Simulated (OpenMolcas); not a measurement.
# A workflow on CH4ClFOSi (SMILES C[Si](O)(F)Cl), part 3 of 3

OpenMolcas 26.06. Earlier steps stand in the parts before.

### Step 6. An energy scan at MC-PDFT[tPBE](2,2)/ANO-R1 (sfX2C, RICD fitting) (run 5)

File step5.input:

```
* CH4ClFOSi MC-PDFT
>>> COPY $CurrDir/step2.RasOrb $Project.RasOrb
>>> ForEach K in (1, 2, 3, 4, 5, 6, 7, 8, 9)

&GATEWAY
 COORD = $CurrDir/point$K.xyz
 BASIS = ANO-R1
 GROUP = NoSym
 RICD

&SEWARD

&RASSCF
 FILEORB = $Project.RasOrb
 SPIN = 1
 NACTEL = 2 0 0
 INACTIVE = 28
 RAS2 = 2
 ORBLISTING = Nothing

&MCPDFT
 KSDFT = T:PBE
>>> EndDo
```

On the command line:

```
$ export MOLCAS_MEM=1860
$ pymolcas step5.input > step5.log
```

The program printed:

```text
--- Start Module: gateway ---

                                              &GATEWAY

                       available to each process: 1.9 GB of memory, 1 thread

++    Symmetry information:
      ---------------------

                    Character Table for C1

                             E
                    a        1  x, y, xy, Rz, z, xz, Ry, yz, Rx, I
--

++    Basis set information:
      ----------------------

      Basis set label: C.ANO-R...3S2P1D.

      Electronic valence basis set:
      ------------------
      Associated Effective Charge   6.000000 au
      Associated Actual Charge      6.000000 au
      Nuclear Model: Finite nucleus - Gaussian distribution
        Gaussian exponent, Xi/bohr**(-2):  6.80775E+08

      Shell  nPrim  nBasis  Cartesian Spherical Contaminant
         s      12       3        X
         p       7       2        X
         d       3       1                 X

      Basis set label: SI.ANO-R...4S3P1D.

      Electronic valence basis set:
      ------------------
      Associated Effective Charge  14.000000 au
      Associated Actual Charge     14.000000 au
      Nuclear Model: Finite nucleus - Gaussian distribution
        Gaussian exponent, Xi/bohr**(-2):  4.34677E+08

      Shell  nPrim  nBasis  Cartesian Spherical Contaminant
         s      16       4        X
         p      11       3        X
         d       7       1                 X

      Basis set label: O.ANO-R...3S2P1D.

      Electronic valence basis set:
      ------------------
      Associated Effective Charge   8.000000 au
      Associated Actual Charge      8.000000 au
      Nuclear Model: Finite nucleus - Gaussian distribution
        Gaussian exponent, Xi/bohr**(-2):  5.86314E+08

      Shell  nPrim  nBasis  Cartesian Spherical Contaminant
         s      13       3        X
         p       8       2        X
         d       4       1                 X

      Basis set label: F.ANO-R...3S2P1D.

      Electronic valence basis set:
      ------------------
      Associated Effective Charge   9.000000 au
      Associated Actual Charge      9.000000 au
      Nuclear Model: Finite nucleus - Gaussian distribution
        Gaussian exponent, Xi/bohr**(-2):  5.35469E+08

      Shell  nPrim  nBasis  Cartesian Spherical Contaminant
         s      13       3        X
         p       8       2        X
         d       4       1                 X

      Basis set label: CL.ANO-R...4S3P1D.

      Electronic valence basis set:
      ------------------
      Associated Effective Charge  17.000000 au
      Associated Actual Charge     17.000000 au
      Nuclear Model: Finite nucleus - Gaussian distribution
        Gaussian exponent, Xi/bohr**(-2):  3.84638E+08

      Shell  nPrim  nBasis  Cartesian Spherical Contaminant
         s      17       4        X
         p      11       3        X
         d       7       1                 X

      Basis set label: H.ANO-R...2S1P.

      Electronic valence basis set:
      ------------------
      Associated Effective Charge   1.000000 au
      Associated Actual Charge      1.000000 au
      Nuclear Model: Finite nucleus - Gaussian distribution
        Gaussian exponent, Xi/bohr**(-2):  2.12482E+09

      Shell  nPrim  nBasis  Cartesian Spherical Contaminant
         s       7       2        X
         p       4       1        X
--

++    Molecular structure info:
      -------------------------

                    ************************************************
                    **** Cartesian Coordinates / bohr, angstrom ****
                    ************************************************

     Center  Label                x              y              z                     x              y              z
        1      C1              -2.005846      -0.309530       0.876406             -1.061448      -0.163796       0.463774
        2      SI2              1.213680       0.440692      -0.163321              0.642252       0.233204      -0.086426
        3      O3               2.133599      -1.647456      -2.212729              1.129052      -0.871796      -1.170926
[... 5 lines of this table left out ...]
        9      H9               3.516213      -1.394618      -3.039813              1.860700      -0.738000      -1.608600

                    ***************************************
                    *    InterNuclear Distances / bohr    *
                    ***************************************

               1 C1            2 SI2           3 O3            4 F4            5 CL5           6 H6
    1 C1       0.000000
    2 SI2      3.465431        0.000000
    3 O3       5.335523        3.067032        0.000000
    4 F4       5.316695        3.007123        4.973081        0.000000
[... 4 lines of this table left out ...]
    9 H9       6.856189        4.116336        1.630833        5.564464        5.923145        7.304012

               7 H7            8 H8            9 H9
    7 H7       0.000000
    8 H8       3.352136        0.000000
    9 H9       8.505108        7.357561        0.000000

                    *******************************************
                    *    InterNuclear Distances / angstrom    *
                    *******************************************

               1 C1            2 SI2           3 O3            4 F4            5 CL5           6 H6
    1 C1       0.000000
    2 SI2      1.833827        0.000000
    3 O3       2.823437        1.623003        0.000000
    4 F4       2.813474        1.591301        2.631641        0.000000
[... 4 lines of this table left out ...]
    9 H9       3.628139        2.178271        0.863000        2.944588        3.134393        3.865117

[... 150 lines left out ...]
      Convergence after 13 iterations
[... 12 lines left out ...]
      conf/sym  11     Coeff  Weight
[... 14 lines left out ...]
      RASSCF energy for state  1                   -965.40130512
[... 42 lines left out ...]
      Dipole Moment (debye):
[... 115 lines left out ...]
      Wave function energy weight                0.00
[... 288 lines left out ...]
      Nuclear repulsion energy =  314.04520458
[... 89 lines left out ...]
      printout of CI-coefficients larger than  0.05 for root  1
[... 9 lines left out ...]
      *                                                    Final results                                                     *
[... 19 lines left out ...]
::    RASSCF root number  1 Total energy:   -965.41357161
[... 89 lines left out ...]
      Spin density orbitals for root   1 are written to the SPDORB.1 file
[... 117 lines left out ...]
      Total MCPDFT energy for state   1                                  -967.13620791
[... 305 lines left out ...]
      Convergence after 13 iterations
[... 12 lines left out ...]
      conf/sym  11     Coeff  Weight
[... 14 lines left out ...]
      RASSCF energy for state  1                   -965.40644099
[... 42 lines left out ...]
      Dipole Moment (debye):
[... 115 lines left out ...]
      Wave function energy weight                0.00
[... 288 lines left out ...]
      Nuclear repulsion energy =  312.69691034
[... 89 lines left out ...]
      printout of CI-coefficients larger than  0.05 for root  1
[... 9 lines left out ...]
      *                                                    Final results                                                     *
[... 19 lines left out ...]
::    RASSCF root number  1 Total energy:   -965.37938612
[... 89 lines left out ...]
      Spin density orbitals for root   1 are written to the SPDORB.1 file
[... 117 lines left out ...]
      Total MCPDFT energy for state   1                                  -967.10391609
[... 305 lines left out ...]
      Convergence after 13 iterations
[... 12 lines left out ...]
      conf/sym  11     Coeff  Weight
[... 14 lines left out ...]
      RASSCF energy for state  1                   -965.33614193
[... 42 lines left out ...]
      Dipole Moment (debye):
[... 115 lines left out ...]
      Wave function energy weight                0.00
[... 288 lines left out ...]
      Nuclear repulsion energy =  310.99740385
[... 89 lines left out ...]
      printout of CI-coefficients larger than  0.05 for root  1
[... 9 lines left out ...]
      *                                                    Final results                                                     *
[... 19 lines left out ...]
::    RASSCF root number  1 Total energy:   -965.29060141
[... 89 lines left out ...]
      Spin density orbitals for root   1 are written to the SPDORB.1 file
[... 117 lines left out ...]
      Total MCPDFT energy for state   1                                  -967.00842494
[... 305 lines left out ...]
      Convergence after 13 iterations
[... 12 lines left out ...]
      conf/sym  11     Coeff  Weight
[... 14 lines left out ...]
      RASSCF energy for state  1                   -965.25685103
[... 42 lines left out ...]
      Dipole Moment (debye):
[... 115 lines left out ...]
      Wave function energy weight                0.00
[... 288 lines left out ...]
      Nuclear repulsion energy =  309.21877130
[... 89 lines left out ...]
      printout of CI-coefficients larger than  0.05 for root  1
[... 9 lines left out ...]
      *                                                    Final results                                                     *
[... 19 lines left out ...]
::    RASSCF root number  1 Total energy:   -965.23922425
[... 89 lines left out ...]
      Spin density orbitals for root   1 are written to the SPDORB.1 file
[... 117 lines left out ...]
      Total MCPDFT energy for state   1                                  -966.93311397
[... 305 lines left out ...]
      Convergence after 17 iterations
[... 12 lines left out ...]
      conf/sym  11     Coeff  Weight
[... 14 lines left out ...]
      RASSCF energy for state  1                   -965.23383122
[... 42 lines left out ...]
      Dipole Moment (debye):
[... 26 lines left out ...]
      Total       -1.0192   1.3177  -0.3680  -0.4659  -0.2696   0.2693   0.2714   0.2651  -0.0008
--

      Natural Bond Order analysis for root number:  1

++    Natural Bond Order analysis
      ---------------------------
      Based on LoProp computed density
      -------------------------------------------------------------------------------------
      Atom A       Atom B       Bond Order
      -------------------------------------------------------------------------------------
      NBO located      0.996 non-bonded electrons on atom C1
      NBO located      0.994 non-bonded electrons on atom SI2
      NBO located      1.000 non-bonded electrons on atom SI2
      NBO located      1.000 non-bonded electrons on atom SI2
      NBO located      0.998 non-bonded electrons on atom SI2
      NBO located      0.998 non-bonded electrons on atom SI2
      NBO located      0.999 non-bonded electrons on atom O3
      NBO located      1.000 non-bonded electrons on atom F4
      NBO located      1.000 non-bonded electrons on atom F4
      NBO located      0.996 non-bonded electrons on atom CL5
      NBO located      0.998 non-bonded electrons on atom CL5
      NBO located      1.000 non-bonded electrons on atom CL5
      NBO located      1.000 non-bonded electrons on atom CL5
      NBO located      1.000 non-bonded electrons on atom CL5
      NBO located      1.000 non-bonded electrons on atom CL5
      The remaining   16.650 electrons are to be considered as diffuse
--

--

      Average orbitals are written to the RASORB file
      Natural orbitals for root   1 are written to the RASORB.1 file
      Spin density orbitals for root   1 are written to the SPDORB.1 file

--- Stop Module: rasscf /rc=_RC_ALL_IS_WELL_ ---
--- Module rasscf spent 2 seconds ---

--- Start Module: mcpdft ---

                                              &MCPDFT

                       available to each process: 1.9 GB of memory, 1 thread

 ###############################################################################
 ###    WARNING: Deprecation warning: KSDF should be replaced                ###
 ###    with FUNC keyword                                                    ###
 ###############################################################################

++    Wave function specifications:
      -----------------------------

      Number of closed shell electrons          56
      Number of electrons in active shells       2
      Max number of holes in RAS1 space          0
      Max nr of electrons in RAS3 space          0
      Number of inactive orbitals               28
      Number of active orbitals                  2
      Number of secondary orbitals              68
      Spin quantum number                      0.0
      State symmetry                             1
      Number of CSFs                             3
      Number of RASSCF root(s) available         1
--

++    Orbital specifications:
      -----------------------

      Symmetry species                           1
                                                 a
      Frozen orbitals                            0
      Inactive orbitals                         28
      Active orbitals                            2
      RAS1 orbitals                              0
      RAS2 orbitals                              2
      RAS3 orbitals                              0
      Secondary orbitals                        68
      Deleted orbitals                           0
      Number of basis functions                 98
--

++    MCPDFT specifications:
      ----------------------

      Cholesky decomposition                     On
      Type of calculation                        MC-PDFT
      On-Top Functional                          T:PBE
      Exchange scaling factor                    1.00
      Correlation scaling factor                 1.00
      Wave function energy weight                0.00
--

      Numerical integration parameters
      --------------------------------
      Radial quadrature type:                         MHL
      Size of radial grid:                            75
      Lebedev angular grid:                           29
      Angular grid pruned with the crowding factor:  3.00E+00
                                 and fading factor:  6.00E+00
      Screening threshold for integral computation:   1.00E-11
      Radial quadrature accuracy:                     1.00E-25
      Maximum batch size:                             128
      AO values are stored on disk

++    DFT functional specifications:
      ------------------------------
      Using Libxc version: 6.2.2
      Please cite the following reference:
      S. Lehtola, C. Steigemann, M. J.T. Oliveira, and M. A.L. Marques.,  SoftwareX 7, 1–5 (2018) doi:10.1016/j.softx.2017.11.002

      * Perdew, Burke & Ernzerhof
        - J. P. Perdew, K. Burke, and M. Ernzerhof.,  Phys. Rev. Lett. 77, 3865 (1996) doi:10.1103/PhysRevLett.77.3865
        - J. P. Perdew, K. Burke, and M. Ernzerhof.,  Phys. Rev. Lett. 78, 1396 (1997) doi:10.1103/PhysRevLett.78.1396
      * Perdew, Burke & Ernzerhof
        - J. P. Perdew, K. Burke, and M. Ernzerhof.,  Phys. Rev. Lett. 77, 3865 (1996) doi:10.1103/PhysRevLett.77.3865
        - J. P. Perdew, K. Burke, and M. Ernzerhof.,  Phys. Rev. Lett. 78, 1396 (1997) doi:10.1103/PhysRevLett.78.1396
--
   File JOBOLD not found -- use JOBIPH.
      The MO-coefficients are taken from the file:
      JOBIPH
 Reference MC-SCF energies taken from JOBIPH

++    MC-PDFT RESULTS, STATE 0001
      ---------------------------

      MCSCF reference energy                                             -965.23383122

      Integrated total density:                                                 58.000
      Integrated alpha density before functional transformation:                29.000
      Integrated  beta density before functional transformation:                29.000
      Integrated alpha density  after functional transformation:                29.974
      Integrated  beta density  after functional transformation:                28.026
      Integrated alpha tau     before functional transformation:                 0.000
      Integrated  beta tau     before functional transformation:                 0.000
      Integrated alpha tau      after functional transformation:                 0.000
      Integrated  beta tau      after functional transformation:                 0.000
      NOTE:
      Densities after transformation are intermediate quantities
      and should not be interpreted as real spin densities

      Exchange energy scaling factor                                          1.000000
      Correlation energy scaling factor                                       1.000000

      Integrated alpha exchange energy                                      -36.940999
      Integrated beta  exchange energy                                      -35.972088
      Integrated  correlation   energy                                       -2.067470

      Nuclear Repulsion energy                                            308.12507623
      CASSCF contribution energy                                         -891.94232245
      On-top energy                                                       -74.98055672

      Total MCPDFT energy for state   1                                  -966.92287917
--

::    MCPDFT root number  1 Total energy:   -966.92287917

--- Stop Module: mcpdft /rc=_RC_ALL_IS_WELL_ ---

>>> END FOREACH

.##################.
.# Happy landing! #.
.##################.

    Timing: Wall=57.29 User=53.69 System=2.76
```

Run time: 58 s. Hardware: 1 thread of AMD EPYC 9R45 (Zen 5), shared host; peak memory 0.09 GiB.

The scan, from its lowest point:

| H9–O3 (Å) | energy (kJ/mol) |
| --- | --- |
| 0.863 | 35.4 |
| 0.958 | 0.0 |
| 1.054 | 16.0 |
| 1.198 | 84.8 |
| 1.390 | 200.9 |
| 1.629 | 335.5 |
| 1.917 | 455.4 |
| 2.300 | 533.2 |
| 2.875 | 560.1 |

### Step 7. What came out

What follows sums up all 3 parts.

```
                                                   quantity          value
                             run 1, HF/ANO-R0: total energy  -964.52087 Eh
                            run 1, HF/ANO-R0: dipole moment         1.42 D
                              run 1, HF/ANO-R0: HOMO energy      -11.63 eV
                              run 1, HF/ANO-R0: LUMO energy        4.99 eV
                            run 1, HF/ANO-R0: HOMO–LUMO gap       16.62 eV
                    run 2, CASSCF(2,2)/ANO-R1: total energy  -965.41357 Eh
  run 2, CASSCF(2,2)/ANO-R1: dipole moment (CASSCF density)         1.21 D
       run 3, CASPT2(2,2)/ANO-R1: lowest energy of the scan  -966.15214 Eh
    run 4, SC-NEVPT2(2,2)/ANO-R1: lowest energy of the scan  -966.15217 Eh
run 5, MC-PDFT[tPBE](2,2)/ANO-R1: lowest energy of the scan  -967.13621 Eh
```

**Reading.** Mulliken charges (run 2, CASSCF(2,2)/ANO-R1) run from -0.49 on O3 to +0.84 on Si2.
